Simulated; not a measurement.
CaNi2 under changes of volume

One of the cells (15.073 Å³/atom); the others are scaled copies at fixed shape and fractional positions:

```
CELL_PARAMETERS angstrom
0.00000 3.56266 3.56266
3.56266 0.00000 3.56266
3.56266 3.56266 0.00000
ATOMIC_POSITIONS crystal
Ni 0.12500 0.12500 0.62500
Ni 0.12500 0.62500 0.12500
Ni 0.62500 0.12500 0.12500
Ni 0.12500 0.12500 0.12500
Ca 0.75000 0.75000 0.75000
Ca 0.50000 0.50000 0.50000
```

The cell is a database's computed one.

```yaml
Program: an electronic-structure code
Functional: r2SCAN
Dispersion: D4
Potentials_or_basis: built-in PAW
Cutoff: "500 eV (not typed: the program's choice for these potentials)"
k_mesh: 7 × 7 × 7
Occupations: fermi-dirac, width 0.05 eV
Spin: collinear spin, ferromagnetic start
Starting_moments: "[1.0, 1.0, 1.0, 1.0, 0.0, 0.0] μB"
```

| volume (Å³/atom) | energy over the lowest point (meV/atom) | pressure (GPa) | moment (μB per cell) |
| --- | --- | --- | --- |
| 14.169 | ? | ? | ? |
| 14.470 | 3.75 | 3.1 | 0.64 |
| 14.772 | 0.00 | 0.8 | 0.70 |
| 15.073 | 0.39 | -1.2 | 0.74 |
| 15.375 | 4.50 | -3.1 | 0.77 |
| 15.676 | 11.94 | -4.7 | 0.81 |
| 15.978 | 22.34 | -6.2 | 0.84 |

Q: What does the run at 14.169 Å³/atom give?

A: Energy over the lowest point 12.14 meV/atom; pressure 5.7 GPa; moment 0.57 μB per cell.

Worked out: A Birch-Murnaghan fit of order 3 (a polynomial in V^(-2/3)) to the other rows has its minimum at 14.89 Å³/atom with B0 = V·E''(V) = 104 GPa and B' = 4.5. It gives 12.14 meV/atom at 14.169 Å³/atom, against the run's 12.14, and -dE/dV = 5.8 GPa, against 5.7. 

Energies are extrapolated to zero smearing.

Caveats: the magnetic or orbital state may not be the lowest; pairwise dispersion overbinds metals, which lowers pressure and volume; the PAW data sets come from PBE, with cores solved anew for the run's functional, which leaves a small shift of forces and pressure.

Cost: 7 timed runs behind this (r2SCAN+D4 single point; inputs of 6 atoms) took 11 to 13 s of wall time each (median 11 s), on 2 threads of AMD EPYC 9B45 (Zen 5). Launch command: `dft run input.yaml --threads 2 --pin off --max-ram 5120MiB --backend cpu --events-out ev --progress --plain --runs-dir out`. The hosts were shared with other jobs. The program was a development build.
